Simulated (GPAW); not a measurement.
# SrMg (R-3m) in GPAW: band structure with LDA

Aim: the band structure of SrMg with LDA.

All numbers are computed with GPAW 26.7.0; they aren't measurements. Logs are shortened: lines on timing, memory, paths and dates and some standing lists are left out, and cuts for length are marked. The log counts tension as positive stress, the text compression.

### 1 Starting point

Symmetry: R-3m, No. 166, trigonal system. The conventional cell has a = 4.084 Å, b = 4.084 Å, c = 16.567 Å, α = 90.00°, β = 90.00°, γ = 120.00°. Around Sr (site symmetry -3m) lie 6 Mg at 3.63 Å and 6 Sr at 4.08 Å. Mg (site symmetry -3m) has 6 Sr at 3.63 Å and 6 Mg at 4.08 Å as nearest neighbours.

The cell comes from a database or a generator and needn't be the stable form of this composition.

### 2 Band structure, LDA

Input file run.py:

```python
from ase.dft.bandgap import bandgap
from ase.io import read, write
from ase.units import Bohr, GPa
from gpaw import GPAW, PW
from gpaw.elf import elf_from_dft_calculation

atoms = read('POSCAR')

calc = GPAW(mode=PW(800),
            xc='LDA',
            kpts={'size': (6, 6, 6), 'gamma': True},
            occupations={'name': 'fermi-dirac', 'width': 0.05},
            nbands=19,
            convergence={'density': 1e-05, 'energy': 1e-05},
            maxiter=150,
            txt='gpaw.txt')
atoms.calc = calc
energy = atoms.get_potential_energy()
forces = atoms.get_forces()
stress = atoms.get_stress()
calc.write('gs.gpw')
write('result.traj', atoms)
print(f'Energy: {energy:.6f} eV')
print('Forces (eV/A):')
print(forces.round(4))
print('Stress (GPa):', (stress / GPa).round(3))
print('Fermi level:', round(calc.get_fermi_level(), 4), 'eV')
print(f'Gap: {bandgap(calc)[0]:.4f} eV, direct: {bandgap(calc, direct=True)[0]:.4f} eV')

# fields on the real-space grid
write('density.cube', atoms, data=calc.get_pseudo_density() * Bohr**3)
write('potential.cube', atoms, data=calc.get_electrostatic_potential())
write('elf.cube', atoms, data=elf_from_dft_calculation(calc).data)

path = atoms.cell.bandpath('GLB1,BZGX,QFP1Z,LP', npoints=100, eps=1e-4)
bs_calc = calc.fixed_density(kpts=path, symmetry='off', nbands=33,
                             convergence={'bands': 'CBM+6.0', 'eigenstates': 1e-6}, txt='bands.txt')
bs = bs_calc.band_structure()
bs.write('bs.json')
print(f'Gap on the path: {bandgap(bs_calc)[0]:.4f} eV')
```

Input file POSCAR:

```
SrMg
1.0
    2.0418069193      1.1788377745      5.5224155537
   -2.0418069193      1.1788377745      5.5224155537
    0.0000000000     -2.3576755490      5.5224155537
Sr Mg
1 1
Direct
    0.5000000000      0.5000000000      0.5000000000
    0.0000000000      0.0000000000      0.0000000000
```

Potentials or basis: the program's PAW data sets (release 1.2.1) made for this functional, pw.

Started as:

```sh
OMP_NUM_THREADS=1 python run.py
```

gpaw.txt:

```text
__  _  _
 | _ |_)|_||  |
 |__||  | ||/\| - 26.7.0

Input parameters:
  mode=PW(ecut=800.0),
  convergence={'density': 1e-05, 'energy': 1e-05},
  kpts=MonkhorstPack(size=(6, 6, 6), gamma=True),
  maxiter=150,
  nbands=19,
  occupations=Occupations(name='fermi-dirac', width=0.05),
  xc=XC(name='LDA')

Diagonalizing LCAO Hamiltonian
Converting LCAO to pw mode

       Sr

       Mg

Atoms  # Å, Bohr magnetons
|   | symbol |        x |        y |        z |    initial magnetic moments |
|---|--------|----------|----------|----------|-----------------------------|
| 0 |     Sr | 0.000000 | 0.000000 | 8.283623 | ( 0.0000,  0.0000,  0.0000) |
| 1 |     Mg | 0.000000 | 0.000000 | 0.000000 | ( 0.0000,  0.0000,  0.0000) |

Unit cell  # Å
| periodic |         x |         y |        z |  lengths |    angles |
|----------|-----------|-----------|----------|----------|-----------|
|      yes |  2.041807 |  1.178838 | 5.522416 | 6.004641 | 39.758398 |
|      yes | -2.041807 |  1.178838 | 5.522416 | 6.004641 | 39.758398 |
|      yes |  0.000000 | -2.357676 | 5.522416 | 6.004641 | 39.758398 |

Number of symmetries: 12
Symmetry operations  # r_c * U_cc + t_c -> r_c
|    | kind |            matrix            |
|----|------|------------------------------|
|  0 |  E   |  1, 0, 0,  0, 1, 0,  0, 0, 1 |
|  1 |  σ   |  1, 0, 0,  0, 0, 1,  0, 1, 0 |
|  2 |  σ   |  0, 1, 0,  1, 0, 0,  0, 0, 1 |
|  3 |  C3  |  0, 1, 0,  0, 0, 1,  1, 0, 0 |
|  4 |  C3  |  0, 0, 1,  1, 0, 0,  0, 1, 0 |
|  5 |  σ   |  0, 0, 1,  0, 1, 0,  1, 0, 0 |
|  6 |  C2  |  0, 0,-1,  0,-1, 0, -1, 0, 0 |
|  7 |  S6  |  0, 0,-1, -1, 0, 0,  0,-1, 0 |
|  8 |  S6  |  0,-1, 0,  0, 0,-1, -1, 0, 0 |
|  9 |  C2  |  0,-1, 0, -1, 0, 0,  0, 0,-1 |
| 10 |  C2  | -1, 0, 0,  0, 0,-1,  0,-1, 0 |
| 11 |  i   | -1, 0, 0,  0,-1, 0,  0, 0,-1 |

BZ-sampling:
  Number of BZ points: 216
  Number of IBZ points: 32

  Monkhorst-Pack size: [6, 6, 6]
  Monkhorst-Pack shift: [0.08333333333333333, 0.08333333333333333, 0.08333333333333333]

K-points  # in reciprocal-cell coordinates
|     |                                coordinates |     weight |
|-----|--------------------------------------------|------------|
|   0 | (  0.00000000,   0.00000000,   0.00000000) | 0.00462963 |
|   1 | (  0.16666667,   0.00000000,  -0.16666667) | 0.02777778 |
|   2 | (  0.16666667,   0.00000000,   0.00000000) | 0.02777778 |
|   3 | (  0.16666667,   0.16666667,  -0.16666667) | 0.02777778 |
|   4 | (  0.16666667,   0.16666667,   0.00000000) | 0.02777778 |
|   5 | (  0.16666667,   0.16666667,   0.16666667) | 0.00925926 |
|   6 | (  0.33333333,  -0.16666667,  -0.16666667) | 0.02777778 |
|   7 | (  0.33333333,   0.00000000,  -0.33333333) | 0.02777778 |
|   8 | (  0.33333333,   0.00000000,  -0.16666667) | 0.05555556 |
|   9 | (  0.33333333,   0.00000000,   0.00000000) | 0.02777778 |
| ... |                                            |            |
|  31 | (  0.50000000,   0.50000000,   0.50000000) | 0.00462963 |

Plane wave coefficients: 4120
Cutoff: 800.0 eV

Spin-components: 1 (collinear spins)
Bands:           19
Projectors:      10
Spin-degeneracy: 2
Datatype:        complex128

Parallelization:
  kpt:    1
  domain: 1
  band:   1

Density:
  Valence electrons: 20.0
  Components: 1
  Grid points: [40 40 40]
  Charge: 0.0  # |e|

Potential:
  Grid points: [40 40 40]

species:
  Sr:
    name:    Strontium
    Z:       38.0
    valence: 10
    core:    28
    charge:  0.0  # [|e|]
    compensation charges:
      type: gauss
      rc: 0.40  # [Å]
      lmax: 2
    cutoffs:
      filter: 2.39  # [Å]
      core: 1.85  # [Å]
    projectors
    | kind |    occ | energy [eV] | rcut [Å] |
    |------|--------|-------------|----------|
    |   4s |  2.000 |     -40.901 |    1.291 |
    |   5s |  2.000 |      -3.641 |    1.291 |
    |   4p |  6.000 |     -22.864 |    1.291 |
    |    p |        |       4.348 |    1.291 |
    |    d |        |       0.000 |    1.254 |

    Using partial waves for Sr as LCAO basis

  Mg:
    name:    Magnesium
    Z:       12.0
    valence: 10
    core:    2
    charge:  0.0  # [|e|]
    compensation charges:
      type: gauss
      rc: 0.33  # [Å]
      lmax: 2
    cutoffs:
      filter: 1.86  # [Å]
      core: 0.54  # [Å]
    projectors
    | kind |    occ | energy [eV] | rcut [Å] |
    |------|--------|-------------|----------|
    |   2s |  2.000 |     -79.291 |    1.090 |
    |   3s |  2.000 |      -4.782 |    1.090 |
    |   2p |  6.000 |     -46.725 |    1.085 |
    |   3p |  0.000 |      -1.374 |    1.085 |
    |    d |        |       0.000 |    1.037 |

    Using partial waves for Mg as LCAO basis

Reference energy: -91823.965080  # eV

eigensolver:
  PPCG
  Converge bands: occupied
  niter=2

density mixing:
  MSR1-Mixer
  Pratt-step length: 0.05
  Maximum mixing coefficient: 0.75
  Old densities: 10
  SVD Regularization: 0.005
  Good broyden scale: 1.0
  Trust region scale: 1.0
  Backstep threshold: 4.0
  History deletion threshold: 6.0
  Fourier metric: weight=20.0, sigma=0.015

occupation numbers:
  Fermi-Dirac:
    width: 0.0500  # eV

poisson solver:
  ecut: 6400.0  # eV

xc functional:
  name: None

convergence criteria:
- Maximum integral of absolute [dens]ity change: 1e-05 electrons / valence electron
- Maximum [total energy] change in last 3 cyles: 1e-05 eV / valence electron
- Maximum integral of absolute [eigenst]ate change: 4e-08 eV^2 / valence electron
maximum number of iterations: 150

SCF iterations
|iter     | |      energy | eigst |  dens |
|---------|-|-------------|-------|-------|
|iter:   1| |   -3.563956 | +0.11 |       |
|iter:   2| |   -3.592391 | -1.60 | -1.57 |
|iter:   3| |   -3.573193 | -2.69 | -1.62 |
|iter:   4| |   -3.563650 | -3.30 | -1.84 |
|iter:   5| |   -3.560520 | -3.70 | -2.14 |
|iter:   6| |   -3.560647 | -5.44 | -2.70 |
|iter:   7| |   -3.560645c| -6.40 | -3.26 |
|iter:   8| |   -3.560646c| -8.00c| -4.05 |
|iter:   9| |   -3.560646c| -8.32c| -4.95 |
|iter:  10| |   -3.560646c| -9.26c| -5.74c|

Converged in 10 steps
Energy contributions relative to reference atoms: (reference = -91823.965080)

Energy contributions:
  Kinetic:          -4.457313
  Coulomb:           6.833591
  Zero:             -0.231837
  External:          0.000000
  Xc:               -5.692738
  Entropy:          -0.024697
  Spinorbit:         0.000000
  ----------------------------
  Free energy:      -3.572995
  Extrapolated:     -3.560646

dipole moment: (0.000000, 0.000000, -24.098446)  # |e|*Ang

Fermi level: 2.909
Eigenvalues  # (at kpt = [0.000, 0.000, 0.000])
| band index |      eig [eV] | occ [0-2] |
|------------|---------------|-----------|
|          0 |       -72.694 |     2.000 |
|        ... |               |           |
|          2 |       -40.149 |     2.000 |
|          3 |       -40.137 |     2.000 |
|          4 |       -33.069 |     2.000 |
|          5 |       -15.127 |     2.000 |
|          6 |       -15.003 |     2.000 |
|          7 |       -15.003 |     2.000 |
[... 9 lines left out ...]
|         17 |         9.378 |     0.000 |
|         18 |        10.440 |     0.000 |

No gap
No difference between direct/indirect transitions

Forces  # eV/Ang
|       x |       y |        z |
|---------|---------|----------|
| 0.00000 | 0.00000 | -0.00000 |  # Sr   0
| 0.00000 | 0.00000 | -0.00000 |  # Mg   1

Stress tensor  # eV/Ang^3
|        x |        y |        z |
|----------|----------|----------|
| 0.008624 | 0.000000 | 0.000000 |
| 0.000000 | 0.008624 | 0.000000 |
| 0.000000 | 0.000000 | 0.007403 |

# Writing to gs.gpw (mode='')
```

Wall time 4.9 min (1 thread of Arm Neoverse V1, shared host); peak memory 0.61 GiB.

What came out:

```yaml
Free_energy: -3.5730 eV
Pressure: -1.3 GPa
Band_gap_along_the_path: none (metal or under the smearing width)
```

Levels at the corners of the path, in eV from the Fermi level:
```tsv
point	band 6	band 7	band 8	band 9	band 10	band 11	band 12	band 13	band 14	band 15
Γ	-18.04	-17.91	-17.91	-4.53	-0.22	0.69	2.76	2.76	4.03	4.03
L	-18.16	-18.00	-17.97	-1.43	-1.36	-0.08	1.74	2.60	2.81	5.23
B1	-18.10	-18.06	-18.00	-1.29	-0.02	0.12	0.41	1.97	2.52	4.20
B	-18.10	-18.06	-18.00	-1.29	-0.02	0.12	0.41	1.97	2.52	4.20
Z	-18.04	-17.91	-17.91	-3.41	-2.75	2.24	2.64	2.64	4.22	4.22
Γ	-18.04	-17.91	-17.91	-4.53	-0.22	0.69	2.76	2.76	4.03	4.03
X	-18.10	-18.07	-18.00	-1.22	-0.08	0.02	0.64	1.57	2.89	3.92
Q	-18.10	-18.07	-18.00	-1.22	-0.08	0.02	0.64	1.57	2.89	3.92
F	-18.16	-18.00	-17.97	-1.94	-0.40	0.14	1.05	2.18	3.56	4.21
P1	-18.15	-18.00	-17.97	-1.84	-0.69	-0.06	1.41	2.43	3.13	4.83
Z	-18.04	-17.91	-17.91	-3.41	-2.75	2.24	2.64	2.64	4.22	4.22
L	-18.16	-18.00	-17.97	-1.43	-1.36	-0.08	1.74	2.60	2.81	5.23
P	-18.15	-18.00	-17.97	-1.84	-0.69	-0.06	1.41	2.43	3.13	4.83
```

Caveat: the program warned that so skewed a cell can give wrong results.
